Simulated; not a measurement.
# SeO3: a trial structure relaxed, part 2 of 3

Where does SeO3 go from the start given, structure listed in a database for this formula (P2_12_12_1, No. 19)?

DFT PBE, scalar-relativistic, plane waves, PAW. Earlier steps stand in the parts before.

**3. Coarse relaxation**

File input.yaml:

```yaml
crystal:
  lattice:
    - [5.58169, 0.0, 0.0]
    - [0.0, 6.126338, 0.0]
    - [0.0, 0.0, 9.452005]
  atoms:
    - { symbol: Se, position: [0.129983, 0.976861, 0.116304] }
    - { symbol: Se, position: [0.629983, 0.523139, 0.883696] }
    - { symbol: Se, position: [0.370017, 0.023139, 0.616304] }
    - { symbol: Se, position: [0.870017, 0.476861, 0.383696] }
    - { symbol: O, position: [0.902335, 0.141187, 0.098594] }
    - { symbol: O, position: [0.402335, 0.358813, 0.901406] }
    - { symbol: O, position: [0.597665, 0.858813, 0.598594] }
    - { symbol: O, position: [0.097665, 0.641187, 0.401406] }
    - { symbol: O, position: [0.381172, 0.067876, 0.181098] }
    - { symbol: O, position: [0.881172, 0.432124, 0.818902] }
    - { symbol: O, position: [0.118828, 0.932124, 0.681098] }
    - { symbol: O, position: [0.618828, 0.567876, 0.318902] }
    - { symbol: O, position: [0.099598, 0.721176, 0.073644] }
    - { symbol: O, position: [0.599598, 0.778824, 0.926356] }
    - { symbol: O, position: [0.400402, 0.278824, 0.573644] }
    - { symbol: O, position: [0.900402, 0.221176, 0.426356] }
basis:
  ecutwfc: 420
kpoints:
  mp_grid: { grid: [4, 4, 2] }
hamiltonian:
  xc: pbe
scf:
  occupations: { method: gaussian, width: 0.1 }
  lower_state_search: "off"
output:
  forces: true
  stress: true
  eigenvalues: true
relax:
  adjacent_minimum: "off"
  f_tol: 0.04
  max_steps: 70
  cell: { stress_tol: 0.4 }
```

On the command line:

```console
> dft run input.yaml --threads 1 --pin off --max-ram 2560MiB --backend cpu --events-out ev --progress --plain --runs-dir out
```

Log:

```text
Warning: RAYON_NUM_THREADS=1 ignored (pool sized by the plan → 1); use --threads N
Engine: dft, x86_64-unknown-linux-gnu
Pseudopotentials: kind: paw
Pseudopotential: Se, paw, valence charge 16, recommended cutoff 420 eV (normal), Se.paw
Pseudopotential: O, paw, valence charge 6, recommended cutoff 420 eV (normal), O.paw
Functional definition: PBE
  parameter kappa = 0.804
  parameter beta = 0.06672455060314922
  exchange = pbe_x(kappa = kappa, mu = beta*pi^2/3)
  correlation = pbe_c(beta = beta)
Crystal: 16 atoms, lattice volume = 323.214 Å³
Basis set: ecut = 420 eV, 6309 PW (Γ), exchange–correlation on 80×90×128 points (8 copies of the dense FFT grid, shifted against one another)
Bands: 84, of which v1, the nominal top of the filled ones, is band 68 counted from 1 (67 counted from 0)
Symmetry: 4 space group operations
Space group: P212121 (ITA 19), of the structure as read, at distance tolerance 6.9e-5 Å
k-points: 18 of 32
Non-local potential: Se, projectors of the file, l = 0: 2, l = 1: 2, l = 2: 3, l = 3: 1
Non-local potential: O, projectors of the file, l = 0: 2, l = 1: 2, l = 2: 1
PAW form: soft (Blöchl's): semilocal exchange-correlation on the pseudo side does not see the compensation charge
PAW one-centre angular grid: Se, 590 points (default); XC on 64 Gauss nodes
PAW one-centre angular grid: O, 110 points (default); XC on 64 Gauss nodes
Initial density: superposition of atomic densities (neutral atoms: chi_scale 0, normalization atom), corrected by the library's trained network
Initial wavefunctions: pseudopotential atomic-orbital guess
Functional: x = pbe(κ = 0.804, μ = 0.2195149727645171), c = pbe(β = 0.06672455060314922)
SCF iter   1: F=—  HF=-28659.373015 eV  |F-HF|=—  |Δ(HF+E_count)|=         —  Δρ=5.45e-3  dr2=3.16e-2  ethr=1.77e-3  ⟨swp⟩=5.7  Hψ=6427  notcnv=0  defer=27
preconditioner: auto → Resta (q_TF=auto, 2.362 Å⁻¹)  ε∞=3.5  [insulator: Δε(μ)=2.188 eV  Ē_g=12.899 eV  σ=0.100 eV  W_gap=1.00  n_scr=70 (ndim 8)  ℏωp=20.2 eV  f_vac=0.307  D(μ)=0.00/eV (n_scr^D=0)  ε∞_Penn≈3.5]
SCF iter   2: F=—  HF=-28659.370741 eV  |F-HF|=—  |Δ(HF+E_count)|=   2.27e-3  Δρ=2.69e-3  dr2=7.85e-3  ethr=2.32e-5  ⟨swp⟩=1.1  Hψ=1834  notcnv=0  defer=27
SCF iter   3: F=—  HF=-28659.372161 eV  |F-HF|=—  |Δ(HF+E_count)|=   1.42e-3  Δρ=1.38e-3  dr2=6.58e-3  ethr=5.78e-6  ⟨swp⟩=2.0  Hψ=2207  notcnv=0  defer=27
SCF iter   4: F=—  HF=-28659.371244 eV  |F-HF|=—  |Δ(HF+E_count)|=   9.17e-4  Δρ=3.74e-4  dr2=4.15e-4  ethr=4.84e-6  ⟨swp⟩=2.0  Hψ=1879  notcnv=0  defer=27
SCF iter   5: F=—  HF=-28659.371267 eV  |F-HF|=—  |Δ(HF+E_count)|=   2.23e-5  Δρ=1.29e-4  dr2=5.93e-5  ethr=3.05e-7  ⟨swp⟩=2.0  Hψ=1830  notcnv=0  defer=27
SCF iter   6: F=—  HF=-28659.371392 eV  |F-HF|=—  |Δ(HF+E_count)|=   1.25e-4  Δρ=4.60e-5  dr2=1.04e-5  ethr=4.36e-8  ⟨swp⟩=3.0  Hψ=3100  notcnv=0  defer=27
SCF iter   7: F=—  HF=-28659.371395 eV  |F-HF|=—  |Δ(HF+E_count)|=   2.85e-6  Δρ=1.42e-5  dr2=7.97e-7  ethr=7.63e-9  ⟨swp⟩=2.0  Hψ=2392  notcnv=0  defer=27
SCF iter   8: F=—  HF=-28659.371395 eV  |F-HF|=—  |Δ(HF+E_count)|=   8.40e-7  Δρ=1.09e-5  dr2=3.80e-7  ethr=5.86e-10  ⟨swp⟩=2.0  Hψ=1979  notcnv=0  defer=27
SCF iter   9: F=—  HF=-28659.371395 eV  |F-HF|=—  |Δ(HF+E_count)|=   1.07e-8  Δρ=6.71e-6  dr2=1.47e-7  ethr=2.79e-10  ⟨swp⟩=2.0  Hψ=1944  notcnv=0  defer=27
SCF iter  10: F=-28659.371395 eV  HF=-28659.371395 eV  |F-HF|=6.44e-9  |Δ(HF+E_count)|=   9.27e-9  Δρ=2.14e-6  dr2=1.62e-8  ethr=7.35e-11  ⟨swp⟩=9.7  Hψ=5253  notcnv=0
SCF 1 converged in 10 iterations: F = -28659.371395 eV  dr2 = 1.62e-8
relax step   1: F+E_penalty+E_count = -28659.37139535 eV  Δ(F+E_penalty+E_count) = +0.000e0 eV  max|allowed force component| = 5.050e-1 eV/Å  Δτ_max = 0.0000 Å  P = -0.940 GPa  Ω = 323.214 Å³  (10 SCF iters, dr2 threshold 1.00e-7 eV, accepted)
[... from here on, the SCF cycles and remarks between the steps are left out ...]
relax step   2: F+E_penalty+E_count = -28659.19666199 eV  Δ(F+E_penalty+E_count) = +1.747e-1 eV  max|allowed force component| = 9.969e-1 eV/Å  Δτ_max = 0.1946 Å  P = -1.922 GPa  Ω = 336.150 Å³  energy of the carried Pulay correction = -3.820e-2 eV  (10 SCF iters, dr2 threshold 1.60e-6 eV, rejected (line search))
relax step   3: F+E_penalty+E_count = -28659.43730420 eV  Δ(F+E_penalty+E_count) = -6.591e-2 eV  max|allowed force component| = 2.346e-1 eV/Å  Δτ_max = 0.0952 Å  P = +0.697 GPa  Ω = 330.192 Å³  energy of the carried Pulay correction = -2.079e-2 eV  (12 SCF iters, accepted)
relax step   4: F+E_penalty+E_count = -28659.50002919 eV  Δ(F+E_penalty+E_count) = -6.272e-2 eV  max|allowed force component| = 1.366e-1 eV/Å  Δτ_max = 0.1000 Å  P = +0.253 GPa  Ω = 331.375 Å³  energy of the carried Pulay correction = -2.428e-2 eV  (8 SCF iters, dr2 threshold 1.60e-6 eV, accepted)
relax step   5: F+E_penalty+E_count = -28659.54791333 eV  Δ(F+E_penalty+E_count) = -4.788e-2 eV  max|allowed force component| = 1.272e-1 eV/Å  Δτ_max = 0.1500 Å  P = -0.149 GPa  Ω = 331.632 Å³  energy of the carried Pulay correction = -2.503e-2 eV  (9 SCF iters, dr2 threshold 1.17e-6 eV, accepted)
relax step   6: F+E_penalty+E_count = -28659.58807607 eV  Δ(F+E_penalty+E_count) = -4.016e-2 eV  max|allowed force component| = 2.692e-2 eV/Å  Δτ_max = 0.1807 Å  P = +0.052 GPa  Ω = 327.826 Å³  energy of the carried Pulay correction = -1.379e-2 eV  (8 SCF iters, dr2 threshold 1.01e-6 eV, accepted)
relax step   7: F+E_penalty+E_count = -28659.58302179 eV  Δ(F+E_penalty+E_count) = +5.054e-3 eV  max|allowed force component| = 3.140e-1 eV/Å  Δτ_max = 0.1313 Å  P = -0.979 GPa  Ω = 326.945 Å³  energy of the carried Pulay correction = -1.117e-2 eV  (11 SCF iters, rejected (line search))
relax step   8: F+E_penalty+E_count = -28659.59180152 eV  Δ(F+E_penalty+E_count) = -3.725e-3 eV  max|allowed force component| = 1.056e-1 eV/Å  Δτ_max = 0.0627 Å  P = +0.216 GPa  Ω = 327.938 Å³  energy of the carried Pulay correction = -1.413e-2 eV  (10 SCF iters, accepted)
relax step   9: F+E_penalty+E_count = -28659.57553055 eV  Δ(F+E_penalty+E_count) = +1.627e-2 eV  max|allowed force component| = 2.727e-1 eV/Å  Δτ_max = 0.0982 Å  P = -0.466 GPa  Ω = 329.271 Å³  energy of the carried Pulay correction = -1.807e-2 eV  (9 SCF iters, dr2 threshold 6.97e-7 eV, rejected (line search))
relax step  10: F+E_penalty+E_count = -28659.59925985 eV  Δ(F+E_penalty+E_count) = -7.458e-3 eV  max|allowed force component| = 6.487e-2 eV/Å  Δτ_max = 0.0491 Å  P = +0.095 GPa  Ω = 328.274 Å³  energy of the carried Pulay correction = -1.512e-2 eV  (11 SCF iters, accepted)
relax step  11: F+E_penalty+E_count = -28659.60521388 eV  Δ(F+E_penalty+E_count) = -5.954e-3 eV  max|allowed force component| = 8.410e-2 eV/Å  Δτ_max = 0.0482 Å  P = -0.164 GPa  Ω = 328.577 Å³  energy of the carried Pulay correction = -1.602e-2 eV  (9 SCF iters, dr2 threshold 2.63e-7 eV, accepted)
relax step  12: F+E_penalty+E_count = -28659.61282827 eV  Δ(F+E_penalty+E_count) = -7.614e-3 eV  max|allowed force component| = 2.745e-1 eV/Å  Δτ_max = 0.0727 Å  P = -0.478 GPa  Ω = 328.792 Å³  energy of the carried Pulay correction = -1.666e-2 eV  (9 SCF iters, dr2 threshold 4.42e-7 eV, accepted)
relax step  13: F+E_penalty+E_count = -28659.61403635 eV  Δ(F+E_penalty+E_count) = -1.208e-3 eV  max|allowed force component| = 6.337e-1 eV/Å  Δτ_max = 0.1100 Å  P = -1.046 GPa  Ω = 328.913 Å³  energy of the carried Pulay correction = -1.701e-2 eV  (9 SCF iters, dr2 threshold 1.60e-6 eV, accepted)
relax step  14: F+E_penalty+E_count = -28659.70745609 eV  Δ(F+E_penalty+E_count) = -9.342e-2 eV  max|allowed force component| = 3.715e-1 eV/Å  Δτ_max = 0.1596 Å  P = -0.561 GPa  Ω = 326.407 Å³  energy of the carried Pulay correction = -9.571e-3 eV  (9 SCF iters, dr2 threshold 1.60e-6 eV, accepted)
relax step  15: F+E_penalty+E_count = -28659.75028481 eV  Δ(F+E_penalty+E_count) = -4.283e-2 eV  max|allowed force component| = 1.030e0 eV/Å  Δτ_max = 0.1952 Å  P = -1.740 GPa  Ω = 322.602 Å³  energy of the carried Pulay correction = +1.845e-3 eV  (9 SCF iters, dr2 threshold 1.60e-6 eV, accepted)
relax step  16: F+E_penalty+E_count = -28660.09079263 eV  Δ(F+E_penalty+E_count) = -3.405e-1 eV  max|allowed force component| = 8.952e-1 eV/Å  Δτ_max = 0.2000 Å  P = -1.239 GPa  Ω = 313.218 Å³  energy of the carried Pulay correction = +3.058e-2 eV  (10 SCF iters, dr2 threshold 1.60e-6 eV, accepted)
relax step  17: F+E_penalty+E_count = -28660.52987358 eV  Δ(F+E_penalty+E_count) = -4.391e-1 eV  max|allowed force component| = 1.622e0 eV/Å  Δτ_max = 0.1990 Å  P = +1.901 GPa  Ω = 299.810 Å³  energy of the carried Pulay correction = +7.315e-2 eV  (10 SCF iters, dr2 threshold 1.60e-6 eV, accepted)
relax step  18: F+E_penalty+E_count = -28660.26383417 eV  Δ(F+E_penalty+E_count) = +2.660e-1 eV  max|allowed force component| = 2.550e0 eV/Å  Δτ_max = 0.1951 Å  P = +0.885 GPa  Ω = 288.378 Å³  energy of the carried Pulay correction = +1.109e-1 eV  (9 SCF iters, dr2 threshold 1.60e-6 eV, rejected (line search))
relax step  19: F+E_penalty+E_count = -28660.82238760 eV  Δ(F+E_penalty+E_count) = -2.925e-1 eV  max|allowed force component| = 6.910e-1 eV/Å  Δτ_max = 0.0953 Å  P = -1.199 GPa  Ω = 298.373 Å³  energy of the carried Pulay correction = +7.782e-2 eV  (12 SCF iters, accepted)
relax step  20: F+E_penalty+E_count = -28661.10401207 eV  Δ(F+E_penalty+E_count) = -2.816e-1 eV  max|allowed force component| = 4.777e-1 eV/Å  Δτ_max = 0.0969 Å  P = -0.738 GPa  Ω = 291.375 Å³  energy of the carried Pulay correction = +1.009e-1 eV  (9 SCF iters, dr2 threshold 1.60e-6 eV, accepted)
relax step  21: F+E_penalty+E_count = -28661.31351509 eV  Δ(F+E_penalty+E_count) = -2.095e-1 eV  max|allowed force component| = 3.338e-1 eV/Å  Δτ_max = 0.1500 Å  P = -0.210 GPa  Ω = 290.382 Å³  energy of the carried Pulay correction = +1.042e-1 eV  (9 SCF iters, dr2 threshold 1.60e-6 eV, accepted)
relax step  22: F+E_penalty+E_count = -28661.33754534 eV  Δ(F+E_penalty+E_count) = -2.403e-2 eV  max|allowed force component| = 2.057e-1 eV/Å  Δτ_max = 0.1807 Å  P = +0.277 GPa  Ω = 287.388 Å³  energy of the carried Pulay correction = +1.143e-1 eV  (8 SCF iters, dr2 threshold 1.60e-6 eV, accepted)
relax step  23: F+E_penalty+E_count = -28661.38823818 eV  Δ(F+E_penalty+E_count) = -5.069e-2 eV  max|allowed force component| = 2.415e-1 eV/Å  Δτ_max = 0.1470 Å  P = -0.140 GPa  Ω = 288.253 Å³  energy of the carried Pulay correction = +1.113e-1 eV  (8 SCF iters, dr2 threshold 1.60e-6 eV, accepted)
relax step  24: F+E_penalty+E_count = -28661.39032816 eV  Δ(F+E_penalty+E_count) = -2.090e-3 eV  max|allowed force component| = 1.392e-1 eV/Å  Δτ_max = 0.0382 Å  P = -0.054 GPa  Ω = 289.053 Å³  energy of the carried Pulay correction = +1.086e-1 eV  (8 SCF iters, dr2 threshold 1.60e-6 eV, accepted)
relax step  25: F+E_penalty+E_count = -28661.39632409 eV  Δ(F+E_penalty+E_count) = -5.996e-3 eV  max|allowed force component| = 1.409e-1 eV/Å  Δτ_max = 0.0451 Å  P = -0.064 GPa  Ω = 287.699 Å³  energy of the carried Pulay correction = +1.132e-1 eV  (7 SCF iters, dr2 threshold 1.21e-6 eV, accepted)
relax step  26: F+E_penalty+E_count = -28661.39607693 eV  Δ(F+E_penalty+E_count) = +2.472e-4 eV  max|allowed force component| = 1.864e-2 eV/Å  Δτ_max = 0.0190 Å  P = +0.016 GPa  Ω = 288.420 Å³  energy of the carried Pulay correction = +1.108e-1 eV  (6 SCF iters, dr2 threshold 1.24e-6 eV, accepted)
relax step  27: F+E_penalty+E_count = -28661.49608225 eV  Δ(F+E_penalty+E_count) = -1.000e-1 eV  max|allowed force component| = 1.962e-2 eV/Å  Δτ_max = 0.0000 Å  P = +0.420 GPa  Ω = 288.420 Å³  stress off target by 9.68e-1 GPa  SCF on the basis re-selected at this cell (its energy is not comparable with the rows above)  (7 SCF iters)
relax step  28: F+E_penalty+E_count = -28661.53037831 eV  Δ(F+E_penalty+E_count) = -3.430e-2 eV  max|allowed force component| = 1.609e-1 eV/Å  Δτ_max = 0.0663 Å  P = +0.089 GPa  Ω = 294.925 Å³  energy of the carried Pulay correction = -2.167e-2 eV  (8 SCF iters, dr2 threshold 1.60e-6 eV, accepted)
relax step  29: F+E_penalty+E_count = -28661.50870648 eV  Δ(F+E_penalty+E_count) = +2.167e-2 eV  max|allowed force component| = 3.696e-1 eV/Å  Δτ_max = 0.0663 Å  P = -0.331 GPa  Ω = 298.227 Å³  energy of the carried Pulay correction = -3.208e-2 eV  (8 SCF iters, dr2 threshold 1.60e-6 eV, rejected (line search))
relax step  30: F+E_penalty+E_count = -28661.52878103 eV  Δ(F+E_penalty+E_count) = +1.597e-3 eV  max|allowed force component| = 3.415e-2 eV/Å  Δτ_max = 0.0280 Å  P = +0.101 GPa  Ω = 297.808 Å³  energy of the carried Pulay correction = -3.064e-2 eV  (10 SCF iters, accepted)
relax step  31: F+E_penalty+E_count = -28661.58588918 eV  Δ(F+E_penalty+E_count) = -5.711e-2 eV  max|allowed force component| = 3.380e-2 eV/Å  Δτ_max = 0.0000 Å  P = +0.387 GPa  Ω = 297.808 Å³  stress off target by 6.30e-1 GPa  SCF on the basis re-selected at this cell (its energy is not comparable with the rows above)  (7 SCF iters)
relax step  32: F+E_penalty+E_count = -28661.57894754 eV  Δ(F+E_penalty+E_count) = +6.942e-3 eV  max|allowed force component| = 9.415e-2 eV/Å  Δτ_max = 0.0621 Å  P = +0.155 GPa  Ω = 306.041 Å³  energy of the carried Pulay correction = -2.865e-2 eV  (8 SCF iters, dr2 threshold 9.93e-7 eV, accepted)
relax step  33: F+E_penalty+E_count = -28661.56279004 eV  Δ(F+E_penalty+E_count) = +1.616e-2 eV  max|allowed force component| = 3.673e-2 eV/Å  Δτ_max = 0.0447 Å  P = +0.079 GPa  Ω = 311.683 Å³  energy of the carried Pulay correction = -5.241e-2 eV  (8 SCF iters, dr2 threshold 5.54e-7 eV, accepted)
relax step  34: F+E_penalty+E_count = -28661.62708409 eV  Δ(F+E_penalty+E_count) = -6.429e-2 eV  max|allowed force component| = 3.199e-2 eV/Å  Δτ_max = 0.0000 Å  P = +0.176 GPa  Ω = 311.683 Å³  stress off target by 2.95e-1 GPa  SCF on the basis re-selected at this cell (its energy is not comparable with the rows above)  (7 SCF iters)
basis re-selected at this cell: Δ(F+E_penalty+E_count) = -6.429e-2 eV, ΔP = +0.097 GPa vs the last step (what re-selecting the basis moved, of the pressure what is left beyond the Pulay correction that the steps carried, after the strain that the cell walked since its last selection, with what the two solves' SCF thresholds leave and, on support functions, any second-order correction that the steps lacked; it is no measure of the basis error at this ecutwfc). This SCF's stress stands 2.95e-1 GPa from its target on what of the cell is left free (relax.cell.stress_tol is 4.00e-1 GPa) and its largest allowed force component is 3.20e-2 eV/Å (relax.f_tol is 4.00e-2 eV/Å): within both
SCF converged after 7 iterations
Free energy (F): -28661.627084 eV
Harris-Foulkes:  -28661.627084 eV  (|F-HF|=5.32e-9)
Internal energy: -28661.627084 eV  (E = F + TS)
E sigma→0 (E₀):  -28661.627084 eV
Fermi energy:    0.777180 eV
--- Per-component energies (eV) ---
  E_band       = -2696.052261
  E_kinetic    = 2540.810835
  E_local      = -21681.481781  (includes V_loc(G=0)·N_el)
  E_nonlocal   = -1763.590823
  E_hartree    = 9654.193963
  E_xc         = -1283.988881
  E_vxc        = -1499.158778  (∫ρ·V_xc dr)
  E_paw        = -9567.889073  (= ΣΔE_a)
  E_vpaw       = 398.960866  (= ΣTr[D̂ρ^β])
  E_aug_tail   = 0.025641  (compensation charges beyond the density's cutoff)
  E_ewald      = -6559.706967
  E_smearing   = -0.000000  (= −TS)
  E_closure    = -0.000000  (closes the sum)
  Σ components = -28661.627084   (vs F -28661.627084, Δ=0.00e0)
--- Forces (eV/Å), atoms counted from 1 ---
  atom   1  Se    -0.02771801     0.00882221     0.02388989
  atom   2  Se    -0.02771801    -0.00882221    -0.02388989
  atom   3  Se     0.02771801    -0.00882221     0.02388989
  atom   4  Se     0.02771801     0.00882221    -0.02388989
  atom   5  O     -0.00201952    -0.00519088     0.01239534
  atom   6  O     -0.00201952     0.00519088    -0.01239534
  atom   7  O      0.00201952     0.00519088     0.01239534
  atom   8  O      0.00201952    -0.00519088    -0.01239534
  atom   9  O      0.01458566     0.01789345     0.01689961
  atom  10  O      0.01458566    -0.01789345    -0.01689961
  atom  11  O     -0.01458566    -0.01789345     0.01689961
  atom  12  O     -0.01458566     0.01789345    -0.01689961
  atom  13  O     -0.00237010    -0.02657597    -0.03198784
  atom  14  O     -0.00237010     0.02657597     0.03198784
  atom  15  O      0.00237010     0.02657597    -0.03198784
  atom  16  O      0.00237010    -0.02657597     0.03198784
  max |Σ_I F_I| component: 1.04e-17 eV/Å
--- Stress (GPa, compression-positive) ---
        0.295407       0.000000      -0.000000
        0.000000      -0.039865      -0.000000
       -0.000000      -0.000000       0.272119
  P = ⅓ Tr σ = 0.1759 GPa (1.759 kbar)
--- Band table (eV; the first three rows and the last of 18) ---
  k-point 0: bands = ["-49.8475", "-49.8475", "-49.8471", "-49.8471", "-49.8456", "-49.8456", "-49.8398", "-49.8398", "-49.7675", "-49.7675", "-49.7661", "-49.7661", "-49.7433", "-49.7433", "-49.7413", "-49.7413", "-49.7358", "-49.7358", "-49.7356", "-49.7356", "-21.4770", "-21.4639", "-20.0772", "-20.0747", "-18.4172", "-18.4088", "-17.9119", "-17.9052", "-17.8439", "-17.8243", "-17.8190", "-17.8096", "-11.3642", "-11.3478", "-8.2336", "-8.0729", "-7.5123", "-7.5121", "-5.4500", "-5.4032", "-4.9110", "-4.7691", "-4.4419", "-4.2534", "-4.2429", "-4.2377", "-3.2401", "-3.1345", "-2.8069", "-2.7726", "-2.0974", "-2.0822", "-1.8561", "-1.7922", "-1.7393", "-1.7051", "-1.2379", "-1.2094", "-0.9705", "-0.9636", "-0.8876", "-0.8849", "-0.7907", "-0.7481", "-0.7369", "-0.6689", "-0.5936", "-0.5876", "2.1313", "2.5701", "4.3997", "4.4449", "4.9605", "5.0185", "5.9136", "6.1904", "6.8031", "6.9635", "7.0215", "7.0795", "7.7569", "7.8572", "8.4616", "9.0459"]
[... 3 lines left out ...]
--- Relaxed structure (31 steps of the walk, 26 accepted, 3 SCFs on fresh bases) ---
  F+E_penalty+E_count = -28661.62708409 eV   max|allowed force component| = 3.199e-2 eV/Å   (the final SCF, on the basis selected at the relaxed cell)
  cell:  # Å, volume = 311.6829 Å³
    - [6.398923436472016, 0.0, 0.0]
    - [0.0, 4.645795832128588, 0.0]
    - [0.0, 0.0, 10.484457203198339]
  atoms:
    - { symbol: Se, position: [0.1667416862031967, 0.796982305256707, 0.2123521447585501] }
    - { symbol: Se, position: [0.6667416862031967, 0.7030176947432926, 0.78764785524145] }
    - { symbol: Se, position: [0.3332583137968032, 0.20301769474329254, 0.7123521447585501] }
    - { symbol: Se, position: [0.8332583137968034, 0.29698230525670755, 0.28764785524144987] }
    - { symbol: O, position: [0.9555712957530251, 0.04938726679494772, 0.17450254644027893] }
    - { symbol: O, position: [0.45557129575302524, 0.4506127332050524, 0.8254974535597212] }
    - { symbol: O, position: [0.5444287042469748, 0.9506127332050528, 0.6745025464402788] }
    - { symbol: O, position: [0.04442870424697464, 0.5493872667949473, 0.32549745355972104] }
    - { symbol: O, position: [0.33772101455647324, -0.04494815845171395, 0.29950038726724404] }
    - { symbol: O, position: [0.8377210145564732, 0.544948158451714, 0.700499612732756] }
    - { symbol: O, position: [0.1622789854435267, 1.0449481584517137, 0.7995003872672442] }
    - { symbol: O, position: [0.6622789854435268, 0.4550518415482861, 0.200499612732756] }
    - { symbol: O, position: [0.20499616279520683, 0.6398204186994233, 0.07837404246805] }
    - { symbol: O, position: [0.7049961627952068, 0.8601795813005768, 0.9216259575319499] }
    - { symbol: O, position: [0.29500383720479306, 0.3601795813005764, 0.5783740424680501] }
    - { symbol: O, position: [0.7950038372047933, 0.13982041869942355, 0.42162595753195004] }
```

It took 14 min on 1 thread of Intel Xeon 6975P-C (Granite Rapids), shared host; peak memory 0.76 GiB.

Step by step:

```csv
step,energy from step 1 (eV/cell),largest force component (eV/Å),pressure (GPa),volume (Å³)
1,0.0000,0.5050,-0.94,323.21
2,0.1747,0.9969,-1.92,336.15
3,-0.0659,0.2346,0.70,330.19
4,-0.1286,0.1366,0.25,331.38
5,-0.1765,0.1272,-0.15,331.63
6,-0.2167,0.0269,0.05,327.83
7,-0.2116,0.3140,-0.98,326.95
8,-0.2204,0.1056,0.22,327.94
9,-0.2041,0.2727,-0.47,329.27
10,-0.2279,0.0649,0.09,328.27
11,-0.2338,0.0841,-0.16,328.58
12,-0.2414,0.2745,-0.48,328.79
13,-0.2426,0.6337,-1.05,328.91
14,-0.3361,0.3715,-0.56,326.41
15,-0.3789,1.0297,-1.74,322.60
16,-0.7194,0.8952,-1.24,313.22
17,-1.1585,1.6223,1.90,299.81
18,-0.8924,2.5495,0.89,288.38
19,-1.4510,0.6910,-1.20,298.37
20,-1.7326,0.4777,-0.74,291.37
21,-1.9421,0.3338,-0.21,290.38
22,-1.9662,0.2057,0.28,287.39
23,-2.0168,0.2415,-0.14,288.25
24,-2.0189,0.1392,-0.05,289.05
25,-2.0249,0.1409,-0.06,287.70
26,-2.0247,0.0186,0.02,288.42
27,-2.1247,0.0196,0.42,288.42
28,-2.1590,0.1609,0.09,294.93
29,-2.1373,0.3696,-0.33,298.23
30,-2.1574,0.0342,0.10,297.81
31,-2.2145,0.0338,0.39,297.81
32,-2.2076,0.0941,0.16,306.04
33,-2.1914,0.0367,0.08,311.68
34,-2.2557,0.0320,0.18,311.68
```

Step 1 is the start. Steps 27, 31, 34 each repeat the geometry before them on a plane-wave basis chosen anew, so the energy can jump there without any move. Steps 2, 7, 9, 18, 29 were tried and not accepted. The walk judges its steps with a correction for the finite basis (Pulay term) that this column leaves out, so accepted steps can climb here and lower ones be refused.

|  | before | after | change |
| --- | --- | --- | --- |
| a (Å) | 5.582 | 6.399 | +14.6 % |
| b (Å) | 6.126 | 4.646 | -24.2 % |
| c (Å) | 9.452 | 10.484 | +10.9 % |
| volume (Å³/atom) | 20.20 | 19.48 | -3.6 % |
| shortest distance (Å) | 1.626 | 1.602 | -1.5 % |
| space group (0.01 Å) | P2_12_12_1 | P2_12_12_1 | same |

The run keeps the 4 symmetry operations of the start, so it could not have lowered the symmetry.

(Part 2 of 3 ends here.)
